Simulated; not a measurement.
# ZrO2: Ti on a Zr site, part 2 of 4

Aim: put Ti on a Zr site into a supercell of ZrO2 (Pnma host), relax it, and see where its spin, its levels and any extra charge sit.

DFT PBE, scalar-relativistic, plane waves, PAW. The steps go on from the part before.

**4. The neutral defect**

input.yaml

```yaml
crystal:
  lattice:
    - [7.666092, 0.0, 0.0]
    - [0.0, 6.895578, 0.0]
    - [0.0, 0.0, 10.851681]
  atoms:
    - { symbol: Ti, position: [0.827351992, 0.1251302443, 0.0745900267], spin: 0.2 }
    - { symbol: Zr, position: [0.8310443899, 0.1250740721, 0.5716841065] }
    - { symbol: Zr, position: [0.829261722, 0.6250979315, 0.0679448682] }
    - { symbol: Zr, position: [0.8299561689, 0.6250753696, 0.5703089274] }
    - { symbol: Zr, position: [0.3281411092, 0.1250884569, 0.1776437975] }
    - { symbol: Zr, position: [0.3307099857, 0.1250830968, 0.6804894] }
    - { symbol: Zr, position: [0.3302535535, 0.6251020116, 0.1785350977] }
    - { symbol: Zr, position: [0.3314485672, 0.6250803904, 0.680278945] }
    - { symbol: Zr, position: [0.6720922697, 0.3723332985, 0.3193221955] }
    - { symbol: Zr, position: [0.6719745481, 0.3749870248, 0.8233460858] }
    - { symbol: Zr, position: [0.67212866, 0.8778040963, 0.3193343939] }
    - { symbol: Zr, position: [0.6719538471, 0.8751758831, 0.8233577842] }
    - { symbol: Zr, position: [0.1725736293, 0.3752702538, 0.4292559828] }
    - { symbol: Zr, position: [0.1660378142, 0.3738856896, 0.9292476998] }
    - { symbol: Zr, position: [0.1725744234, 0.8749179364, 0.4292459486] }
    - { symbol: Zr, position: [0.1660182495, 0.8762938787, 0.9292428156] }
    - { symbol: O, position: [0.098121846, 0.1251125637, 0.0554002784], spin: 0.2 }
    - { symbol: O, position: [0.1107149767, 0.1250844036, 0.5551979541] }
    - { symbol: O, position: [0.1093478991, 0.6251012632, 0.0561710351] }
    - { symbol: O, position: [0.1111018955, 0.6250715567, 0.5543599581] }
    - { symbol: O, position: [0.3541555942, 0.3729621605, 0.0663993267] }
    - { symbol: O, position: [0.3587321947, 0.3750073967, 0.5674093013] }
    - { symbol: O, position: [0.3541323577, 0.8772429531, 0.0663972147] }
    - { symbol: O, position: [0.3587251894, 0.8751498861, 0.5674089711] }
    - { symbol: O, position: [0.8535747462, 0.3591875654, 0.1757207952], spin: 0.2 }
    - { symbol: O, position: [0.8567185498, 0.3752827826, 0.6828074755] }
    - { symbol: O, position: [0.8535947473, 0.8909852981, 0.1757313094], spin: 0.2 }
    - { symbol: O, position: [0.8566992396, 0.8748654123, 0.6828119451] }
    - { symbol: O, position: [0.6091574251, 0.1250778253, 0.1941661922], spin: 0.2 }
    - { symbol: O, position: [0.612182756, 0.125086665, 0.7010234941] }
    - { symbol: O, position: [0.6164711095, 0.625086898, 0.1954337495] }
    - { symbol: O, position: [0.611576045, 0.6250627679, 0.6976618396] }
    - { symbol: O, position: [0.3925200608, 0.3773203624, 0.3049376587] }
    - { symbol: O, position: [0.3912345294, 0.3728124115, 0.8071745995] }
    - { symbol: O, position: [0.3925147377, 0.8728907084, 0.3049303566] }
    - { symbol: O, position: [0.3912282434, 0.8772979592, 0.8071777021] }
    - { symbol: O, position: [0.1462073096, 0.125116786, 0.3169440785] }
    - { symbol: O, position: [0.1410573154, 0.1250603947, 0.8154744099] }
    - { symbol: O, position: [0.1423103327, 0.6251169776, 0.3144843693] }
    - { symbol: O, position: [0.1440395275, 0.6250537601, 0.8160456819] }
    - { symbol: O, position: [0.6427083379, 0.1250484213, 0.4349825624] }
    - { symbol: O, position: [0.6566658973, 0.1251154796, 0.945115196], spin: 0.2 }
    - { symbol: O, position: [0.6451426677, 0.625055386, 0.4330894913] }
    - { symbol: O, position: [0.6379374921, 0.6250961142, 0.9359344182] }
    - { symbol: O, position: [0.8923053448, 0.3740824542, 0.4427651634] }
    - { symbol: O, position: [0.8902767572, 0.3808689321, 0.9431898514] }
    - { symbol: O, position: [0.8923068355, 0.8760458136, 0.4427724671] }
    - { symbol: O, position: [0.8902623521, 0.869302319, 0.9431894737] }
magnetization:
  spin_polarized: true
basis:
  ecutwfc: 420
  fft_grid_basis: typed
kpoints:
  mp_grid: { grid: [2, 2, 1] }
hamiltonian:
  xc: pbe
  pseudopotentials: { kind: paw }
scf:
  occupations: { method: gaussian, width: 0.05 }
output:
  forces: true
  stress: false
  eigenvalues: true
  bader: true
  write_density: true
  volumetric_format: npy
  populations: true
```

Launch:

```console
> dft run input.yaml --threads 4 --pin off --max-ram 10240MiB --backend cpu --events-out ev --progress --plain --runs-dir out
```

Log:

```text
Warning: RAYON_NUM_THREADS=4 ignored (pool sized by the plan → 4); use --threads N
[... 10 set-up lines as earlier in the session ...]
Crystal: 48 atoms, lattice volume = 573.643 Å³
Basis set: ecut = 420 eV, 11187 PW (Γ), exchange–correlation on 108×96×150 points (8 copies of the dense FFT grid, shifted against one another)
Bands: 241, of which v1, the nominal top of the filled ones, is band 192 counted from 1 (191 counted from 0)
[... 2 set-up lines as earlier in the session ...]
Magnetic group: BNS 1.1 (UNI 1), of the structure as read, at distance tolerance 8.3e-5 Å
k-points: 4
[... 7 set-up lines as earlier in the session ...]
Initial density: superposition of atomic densities (chi_scale 0.1, normalization cell, long waves kept (reshape's long-wave potential 0.18 eV rms))
Starting moments: Σ|m| = 1.2 μB on 6 of 48 sites
[... 2 set-up lines as earlier in the session ...]
SCF iter   1: F=—  HF=-83491.875998 eV  |F-HF|=—  |Δ(HF+E_count)|=         —  Δρ=3.02e-2 (↑3.02e-2 ↓2.80e-2)  dr2=2.35e1  dr2_m=1.60e-1  M=0.000 μB ∫|m|=0.164 μB  β_m=0.30  ethr=3.10e-3  ⟨swp⟩=5.2  Hψ=7204  notcnv=0  defer=25
Mixer restart at iter 1: flushing history
preconditioner: auto → Resta (q_TF=auto, 2.552 Å⁻¹)  ε∞=4.1  [insulator: Δε(μ)=2.118 eV  Ē_g=16.428 eV  σ=0.050 eV  W_gap=1.00  n_scr=158 (ndim 8)  ℏωp=28.8 eV  f_vac=0.000  D(μ)=0.00/eV (n_scr^D=0)  ε∞_Penn≈4.1]
spin=Collinear: Resta preconditioning applied to the charge; magnetization (m = ρ↑ − ρ↓) channel mixes plain (no charge-response kernel on spin).
SCF iter   2: F=—  HF=-83490.691574 eV  |F-HF|=—  |Δ(HF+E_count)|=    1.18e0  Δρ=2.00e-2 (↑1.97e-2 ↓2.00e-2)  dr2=9.73e0  dr2_m=8.36e-2  M=0.000 μB ∫|m|=0.122 μB  β_m=0.52  ethr=3.10e-3  ⟨swp⟩=3.0  Hψ=3090  notcnv=0  defer=344
SCF iter   3: F=—  HF=-83496.753939 eV  |F-HF|=—  |Δ(HF+E_count)|=    6.06e0  Δρ=8.01e-3 (↑7.79e-3 ↓8.01e-3)  dr2=1.68e0  dr2_m=8.18e-3  M=0.000 μB ∫|m|=0.060 μB  β_m=0.63  ethr=2.53e-3  ⟨swp⟩=2.1  Hψ=2763  notcnv=0  defer=344
SCF iter   4: F=—  HF=-83497.460678 eV  |F-HF|=—  |Δ(HF+E_count)|=   7.07e-1  Δρ=3.60e-3 (↑3.60e-3 ↓3.54e-3)  dr2=1.86e-1  dr2_m=9.20e-5  M=0.000 μB ∫|m|=0.012 μB  β_m=0.69  ethr=4.38e-4  ⟨swp⟩=2.8  Hψ=3043  notcnv=0  defer=341
SCF iter   5: F=—  HF=-83497.584098 eV  |F-HF|=—  |Δ(HF+E_count)|=   1.23e-1  Δρ=1.40e-3 (↑1.40e-3 ↓1.38e-3)  dr2=5.01e-2  dr2_m=1.58e-5  M=0.000 μB ∫|m|=0.005 μB  β_m=0.69  ethr=4.85e-5  ⟨swp⟩=2.5  Hψ=3113  notcnv=0  defer=341
SCF iter   6: F=—  HF=-83497.601355 eV  |F-HF|=—  |Δ(HF+E_count)|=   1.73e-2  Δρ=4.96e-4 (↑4.94e-4 ↓4.96e-4)  dr2=4.97e-3  dr2_m=6.28e-6  M=0.000 μB ∫|m|=0.001 μB  β_m=0.77  ethr=1.31e-5  ⟨swp⟩=2.1  Hψ=2952  notcnv=0  defer=342
SCF iter   7: F=—  HF=-83497.608462 eV  |F-HF|=—  |Δ(HF+E_count)|=   7.11e-3  Δρ=3.52e-4 (↑3.45e-4 ↓3.52e-4)  dr2=2.68e-3  dr2_m=9.45e-7  M=0.000 μB ∫|m|=0.001 μB  β_m=0.71  ethr=1.29e-6  ⟨swp⟩=2.0  Hψ=2961  notcnv=0  defer=344
SCF iter   8: F=—  HF=-83497.609573 eV  |F-HF|=—  |Δ(HF+E_count)|=   1.11e-3  Δρ=8.05e-5 (↑8.05e-5 ↓8.03e-5)  dr2=1.56e-4  dr2_m=5.96e-8  M=0.000 μB ∫|m|=0.000 μB  β_m=0.79  ethr=6.97e-7  ⟨swp⟩=2.2  Hψ=2974  notcnv=0  defer=342
SCF iter   9: F=—  HF=-83497.609726 eV  |F-HF|=—  |Δ(HF+E_count)|=   1.53e-4  Δρ=3.97e-5 (↑3.97e-5 ↓3.90e-5)  dr2=2.81e-5  dr2_m=2.81e-9  M=0.000 μB ∫|m|=0.000 μB  β_m=0.79  ethr=4.07e-8  ⟨swp⟩=2.0  Hψ=3400  notcnv=0  defer=342
SCF iter  10: F=—  HF=-83497.609299 eV  |F-HF|=—  |Δ(HF+E_count)|=   4.27e-4  Δρ=1.59e-5 (↑1.59e-5 ↓1.54e-5)  dr2=4.67e-6  dr2_m=1.34e-9  M=0.000 μB ∫|m|=0.000 μB  β_m=0.85  ethr=7.33e-9  ⟨swp⟩=2.0  Hψ=3464  notcnv=0  defer=342
SCF iter  11: F=—  HF=-83497.609303 eV  |F-HF|=—  |Δ(HF+E_count)|=   4.56e-6  Δρ=1.26e-5 (↑1.24e-5 ↓1.26e-5)  dr2=2.85e-6  dr2_m=3.28e-10  M=0.000 μB ∫|m|=0.000 μB  β_m=0.70  ethr=1.21e-9  ⟨swp⟩=2.0  Hψ=2952  notcnv=0  defer=342
SCF iter  12: F=—  HF=-83497.609303 eV  |F-HF|=—  |Δ(HF+E_count)|=   1.05e-7  Δρ=2.74e-6 (↑2.74e-6 ↓2.73e-6)  dr2=1.40e-7  dr2_m=1.88e-10  M=0.000 μB ∫|m|=0.000 μB  β_m=0.76  ethr=7.43e-10  ⟨swp⟩=2.0  Hψ=2928  notcnv=0  defer=342
SCF iter  13: F=-83497.609303 eV  HF=-83497.609303 eV  |F-HF|=4.93e-9  |Δ(HF+E_count)|=   1.58e-7  Δρ=1.22e-6 (↑1.22e-6 ↓1.22e-6)  dr2=3.25e-8  dr2_m=9.78e-12  M=0.000 μB ∫|m|=0.000 μB  ethr=2.60e-11  ⟨swp⟩=10.8  Hψ=9023  notcnv=0
SCF 1 converged in 13 iterations: F = -83497.609303 eV  dr2 = 3.25e-8
WARN: the starting moments were not kept: the SCF closed with an absolute magnetisation of 5.3e-6 μB, where they sum to 1.2 μB in size (6 sites). That is at most 0.1 of that sum. Measured as dr2_m measures the in/out step, that magnetisation stands 2.4e-12 eV from none, at or under the dr2_threshold of 1.0e-7 eV: it is no larger than a step whose dr2_m would equal this threshold. The system may hold no moment; this SCF shows only that its start led to no more than that. To try another start: raise the starting moments (crystal.atoms[].spin, magnetization.per_species, magnetization.initial_magnetization, or on a non-collinear deck that types none of these the spinor_matrix: blocks that start its atoms; where the total moment is fixed, keep their sum and leave initial_magnetization as it is; typed ones take the place of any that the run laid by itself, positive ones on a crystal's lanthanoids without a Hubbard term where scf.initial_density.shell_occupations: [] is typed) or, if the notice of its spin-set hold's release reads "site moments contracting" or "site moments show no strong build", lengthen the hold (scf.mixing.spin_hold: { on: { confirm: 4 } }). Each may lead to a state that holds a moment. A second SCF, from the converged charge density, with the starting moments and any scf.initial_density.shell_occupations laid on it anew, would have followed, and was not run: the deck does not ask for one (magnetization.retry_lost_moments is false, the default). To let it run, set magnetization.retry_lost_moments: true and run the deck again, where that key's refused combinations let it; where memory then withholds it, that run's warning says so.
SCF converged after 13 iterations
Magnetization: 0.0000 μB (192.0000 up, 192.0000 down)
Absolute magnetization: 0.0000 μB (∫|ρ↑−ρ↓|, with the PAW one-centre terms)
Spin contamination: 0.0000 ħ² per cell (⟨S²⟩ above its minimum at these occupations)
Per-site moments (μB) at R_I (Å): [(3.328796063678679e-7, 0.7919828057171232), (8.358619584777399e-9, 0.8539010683873604), (4.0155916236278046e-8, 0.8457148486641571), (6.875903981092501e-9, 0.8478474575574957), (5.2576414806216316e-8, 0.8484183006056988), (7.421998267683129e-9, 0.8513395423609921), (4.6313201781507195e-9, 0.8506227552599699), (5.1110503210362904e-9, 0.8488581891244888), (5.606634930150111e-8, 0.8625271151795996), (2.686735691588019e-8, 0.8585232838538966), (5.702225653327274e-8, 0.8625026306702588), (2.5641899157007982e-8, 0.8585500299967724), (7.566007816501473e-9, 0.8538082766734675), (2.3168885774834433e-8, 0.8548695744788328), (6.134980345553808e-9, 0.853822662962707), (2.2548933466777716e-8, 0.8548706329793904), (-4.2403364767221987e-7, 0.8605434508938881), (-1.065343175467723e-8, 0.8874655666414168), (-1.8389016466591287e-8, 0.887272798397668), (-1.1290968899927013e-8, 0.8919185808225096), (-2.5943029123201778e-8, 0.8548695744788328), (-2.5990504759338708e-8, 0.8538082766734675), (-2.5333911896544748e-8, 0.8548706329793904), (-2.5431780642284234e-8, 0.853822662962707), (-3.7657700313145335e-7, 0.8093468670214421), (-3.279674042196553e-8, 0.8585232838538966), (-3.778216469013426e-7, 0.8095847037658778), (-3.321983510693801e-8, 0.8585500299967724), (-3.9516974723194096e-7, 0.8732631974480874), (-1.2511446683671917e-8, 0.8948243373396827), (-1.3456386034344134e-8, 0.8823099467170524), (2.7339475455154867e-9, 0.8892476311966376), (-9.637298497366348e-9, 0.8865360646902865), (-1.7594636780055977e-8, 0.8907416214794208), (-9.357339028004317e-9, 0.8866706235178292), (-1.939387223652129e-8, 0.8906982920740355), (-2.6162308183643782e-8, 0.8484183006056988), (-2.7512489452497318e-8, 0.8513395423609921), (-2.140326907837705e-8, 0.8506227552599699), (-1.2084195307807535e-8, 0.8488581891244888), (-3.286765079664626e-8, 0.8539010683873604), (-4.2165767806467004e-7, 0.7919828057171232), (-1.9489629976251756e-8, 0.8478474575574957), (-4.913505842347803e-8, 0.8457148486641571), (-1.899503623786437e-8, 0.8883490358524343), (3.2844746278864434e-8, 0.8744267428472807), (-1.849692316490174e-8, 0.8883514926821828), (3.535887796896916e-8, 0.8744088449785402)]
Free energy (F): -83497.609303 eV
Harris-Foulkes:  -83497.609303 eV  (|F-HF|=4.93e-9)
Internal energy: -83497.609303 eV  (E = F + TS)
E sigma→0 (E₀):  -83497.609303 eV
Fermi energy:    11.449853 eV
--- Per-component energies (eV) ---
  E_band       = -1704.558402
  E_kinetic    = 10925.622366
  E_local      = -21565.360063  (includes V_loc(G=0)·N_el)
  E_nonlocal   = 2670.432782
  E_hartree    = 7399.416009
  E_xc         = -4920.565520
  E_vxc        = -6046.872301  (∫ρ·V_xc dr)
  E_paw        = -50393.650606  (= ΣΔE_a)
  E_vpaw       = -2487.295779  (= ΣTr[D̂ρ^β])
  E_aug_tail   = 0.079715  (compensation charges beyond the density's cutoff)
  E_ewald      = -27613.583988
  E_smearing   = -0.000000  (= −TS)
  E_closure    = -0.000000  (closes the sum)
  Σ components = -83497.609303   (vs F -83497.609303, Δ=0.00e0)
--- Forces (eV/Å), atoms counted from 1 ---
  atom   1  Ti    -0.02703626    -0.00301558     0.03028488
  atom   2  Zr    -0.01221283     0.00021353     0.00450150
  atom   3  Zr     0.01881079     0.00107152     0.02349444
  atom   4  Zr     0.00064970    -0.00072828    -0.00795100
  atom   5  Zr     0.00866196     0.00111846    -0.01014929
  atom   6  Zr    -0.00301753    -0.00037749     0.02102203
  atom   7  Zr     0.03700306    -0.00015457    -0.00286401
  atom   8  Zr     0.02352987    -0.00062231     0.00493486
  atom   9  Zr     0.00829468    -0.01631456    -0.04269408
  atom  10  Zr     0.00994256    -0.02951098     0.01219255
  atom  11  Zr     0.00566457     0.01637634    -0.04592553
  atom  12  Zr     0.01150948     0.03063875     0.01119995
  atom  13  Zr    -0.00849543     0.00074338    -0.02286735
  atom  14  Zr    -0.00846585    -0.01188848     0.03684655
  atom  15  Zr    -0.00763460    -0.00000174    -0.02187782
  atom  16  Zr    -0.00892537     0.00982372     0.03703880
  atom  17  O     -0.00389043    -0.00105633    -0.01751623
  atom  18  O      0.00720484    -0.00012036     0.00143667
  atom  19  O      0.01016023    -0.00106677    -0.01414113
  atom  20  O      0.00261660     0.00072152     0.00704077
  atom  21  O     -0.00463064     0.00507494    -0.00459518
  atom  22  O      0.00380565     0.00639998     0.00508274
  atom  23  O     -0.00382086    -0.00565059    -0.00522629
  atom  24  O      0.00377899    -0.00662175     0.00505736
  atom  25  O     -0.00663569     0.00096914     0.01075769
  atom  26  O      0.00159176     0.00103092    -0.00369504
  atom  27  O     -0.00736462     0.00076992     0.00962625
  atom  28  O      0.00152103    -0.00101084    -0.00371843
  atom  29  O      0.01068123     0.00039648    -0.00091614
  atom  30  O     -0.00473032    -0.00055318    -0.00851850
  atom  31  O     -0.01682765    -0.00006259     0.00484942
  atom  32  O     -0.01834415     0.00079745    -0.01852367
  atom  33  O     -0.01351987     0.00647101     0.00659432
  atom  34  O     -0.01056945     0.00151351    -0.01676405
  atom  35  O     -0.01250163    -0.00742686     0.00697859
  atom  36  O     -0.01031021     0.00049527    -0.01727419
  atom  37  O     -0.00074157    -0.00178875     0.01546634
  atom  38  O      0.00429974     0.00157000    -0.01299842
  atom  39  O     -0.00658039    -0.00188533     0.01977683
  atom  40  O     -0.00781466     0.00204814    -0.01227892
  atom  41  O      0.00250689     0.00179803     0.01867925
  atom  42  O      0.00355795    -0.00169321    -0.02226594
  atom  43  O     -0.00313435     0.00130956     0.02098775
  atom  44  O     -0.00363022    -0.00118113    -0.00748089
  atom  45  O      0.00920992     0.00478539     0.00775879
  atom  46  O      0.00735187     0.00311318    -0.00447417
  atom  47  O      0.01029057    -0.00395899     0.00811154
  atom  48  O      0.00812467    -0.00255942    -0.00501837
  max |Σ_I F_I| component: 6.60e-5 eV/Å
--- Band table (eV; the first three rows and the last of 8) ---
[... 4 lines left out ...]
--- Löwdin populations: 48 sites ---
  site symbol       q [e]    m [muB]
     0     Ti     10.6111     0.0000
     1     Zr     10.5545     0.0000
     2     Zr     10.5572     0.0000
     3     Zr     10.5570     0.0000
     4     Zr     10.5584     0.0000
     5     Zr     10.5586     0.0000
     6     Zr     10.5511     0.0000
     7     Zr     10.5557     0.0000
     8     Zr     10.5523     0.0000
     9     Zr     10.5518     0.0000
    10     Zr     10.5524     0.0000
    11     Zr     10.5518     0.0000
    12     Zr     10.5569     0.0000
    13     Zr     10.5586     0.0000
    14     Zr     10.5569     0.0000
    15     Zr     10.5586     0.0000
    16      O      6.6993    -0.0000
    17      O      6.6850    -0.0000
    18      O      6.6838    -0.0000
    19      O      6.6886    -0.0000
    20      O      6.6481    -0.0000
    21      O      6.6539    -0.0000
    22      O      6.6481    -0.0000
    23      O      6.6539    -0.0000
    24      O      6.6443    -0.0000
    25      O      6.6513    -0.0000
    26      O      6.6445    -0.0000
    27      O      6.6513    -0.0000
    28      O      6.6859    -0.0000
    29      O      6.6867    -0.0000
    30      O      6.6885    -0.0000
    31      O      6.6862     0.0000
    32      O      6.6857    -0.0000
    33      O      6.6929    -0.0000
    34      O      6.6857    -0.0000
    35      O      6.6929    -0.0000
    36      O      6.6454    -0.0000
    37      O      6.6486    -0.0000
    38      O      6.6567    -0.0000
    39      O      6.6519    -0.0000
    40      O      6.6542    -0.0000
    41      O      6.6471    -0.0000
    42      O      6.6589    -0.0000
    43      O      6.6448    -0.0000
    44      O      6.6899    -0.0000
    45      O      6.6804     0.0000
    46      O      6.6899    -0.0000
    47      O      6.6804     0.0000
  spilling = 0.004304 (of n_electrons = 384.000000)
--- Bader charges: 48 sites ---
  site symbol  charge [e]  shift [e]    m [muB]
     0     Ti      2.2459     0.0027     0.0000
     1     Zr      2.5827     0.0000     0.0000
     2     Zr      2.5836     0.0000     0.0000
     3     Zr      2.5811     0.0000     0.0000
     4     Zr      2.5789     0.0001     0.0000
     5     Zr      2.5827     0.0000     0.0000
     6     Zr      2.5846     0.0000     0.0000
     7     Zr      2.5819     0.0000     0.0000
     8     Zr      2.5858     0.0001     0.0000
     9     Zr      2.5875     0.0001     0.0000
    10     Zr      2.5858     0.0001     0.0000
    11     Zr      2.5874     0.0001     0.0000
    12     Zr      2.5834     0.0000     0.0000
    13     Zr      2.5863     0.0000     0.0000
    14     Zr      2.5834     0.0000     0.0000
    15     Zr      2.5864     0.0000     0.0000
    16      O     -1.2844     0.0002     0.0000
    17      O     -1.3167     0.0003     0.0000
    18      O     -1.3157     0.0003     0.0000
    19      O     -1.3197     0.0003     0.0000
    20      O     -1.2644     0.0003     0.0000
    21      O     -1.2663     0.0003     0.0000
    22      O     -1.2644     0.0003     0.0000
    23      O     -1.2663     0.0003     0.0000
    24      O     -1.2066     0.0008     0.0000
    25      O     -1.2639     0.0003     0.0000
    26      O     -1.2067     0.0008     0.0000
    27      O     -1.2639     0.0003     0.0000
    28      O     -1.2752     0.0002     0.0000
    29      O     -1.3207     0.0003     0.0000
    30      O     -1.3196     0.0003     0.0000
    31      O     -1.3168     0.0003     0.0000
    32      O     -1.3166     0.0003     0.0000
    33      O     -1.3199     0.0003     0.0000
    34      O     -1.3166     0.0003     0.0000
    35      O     -1.3199     0.0003     0.0000
    36      O     -1.2599     0.0003     0.0000
    37      O     -1.2645     0.0003     0.0000
    38      O     -1.2671     0.0002     0.0000
    39      O     -1.2651     0.0003     0.0000
    40      O     -1.2664     0.0003     0.0000
    41      O     -1.2022     0.0010     0.0000
    42      O     -1.2656     0.0002     0.0000
    43      O     -1.2585     0.0003     0.0000
    44      O     -1.3194     0.0003     0.0000
    45      O     -1.2871     0.0000     0.0000
    46      O     -1.3194     0.0003     0.0000
    47      O     -1.2871     0.0000     0.0000
  estimated error of the sums over rays = 5.5e-4 e
```

Run time: 4.2 min. Hardware: 4 threads of Arm Neoverse N1, shared host; peak memory 3 GiB.

Density of the defect cell less that of the perfect one in a lattice plane of the grid's cell (edges 7.67 and 10.85 Å, at 0.125 of the third edge), which holds Ti and Zr and O.

Values in e/Å³, 12 rows by 8 columns:
```
 0.00  0.00  0.00  0.00 -0.07 -1.87  0.17  0.00
 0.01  0.10 -0.04  0.00 -0.01 -0.08 -0.01  0.00
 0.00  0.02  0.04  0.15  0.02  0.56  0.02  0.00
 0.00  0.01 -0.07  0.01 -0.08 -0.62  0.00  0.00
 0.00  0.14 -0.01 -0.04 -0.01 -0.02 -0.04  0.00
-0.01 -0.09  0.00  0.00  0.00  0.03  0.00  0.02
 0.00  0.01  0.01  0.00  0.00 -0.02 -0.01  0.00
-0.02  0.00  0.07  0.00  0.00  0.00  0.00  0.00
-0.01 -0.11  0.03 -0.06 -0.01 -0.15 -0.01  0.00
 0.01  0.00  0.16 -0.01  0.02  0.11 -0.06 -0.13
 0.17 -0.37 -0.06  0.00  0.00  0.01  0.61  3.32
 0.06 -0.28 -0.03  0.00 -0.01  0.49  0.02 -0.59
```
Columns run along the first of these edges and rows up along the second, over one cell in 8 and 12 even steps from the bottom left corner. Atoms in the plane (fractional): Ti at (0.83, 0.07), Zr at (0.83, 0.57), Zr at (0.33, 0.18), Zr at (0.33, 0.68), O at (0.10, 0.06), O at (0.11, 0.56), O at (0.61, 0.19), O at (0.61, 0.70), O at (0.15, 0.32), O at (0.14, 0.82), O at (0.64, 0.43), O at (0.66, 0.95).

[end of part 2 of 4]
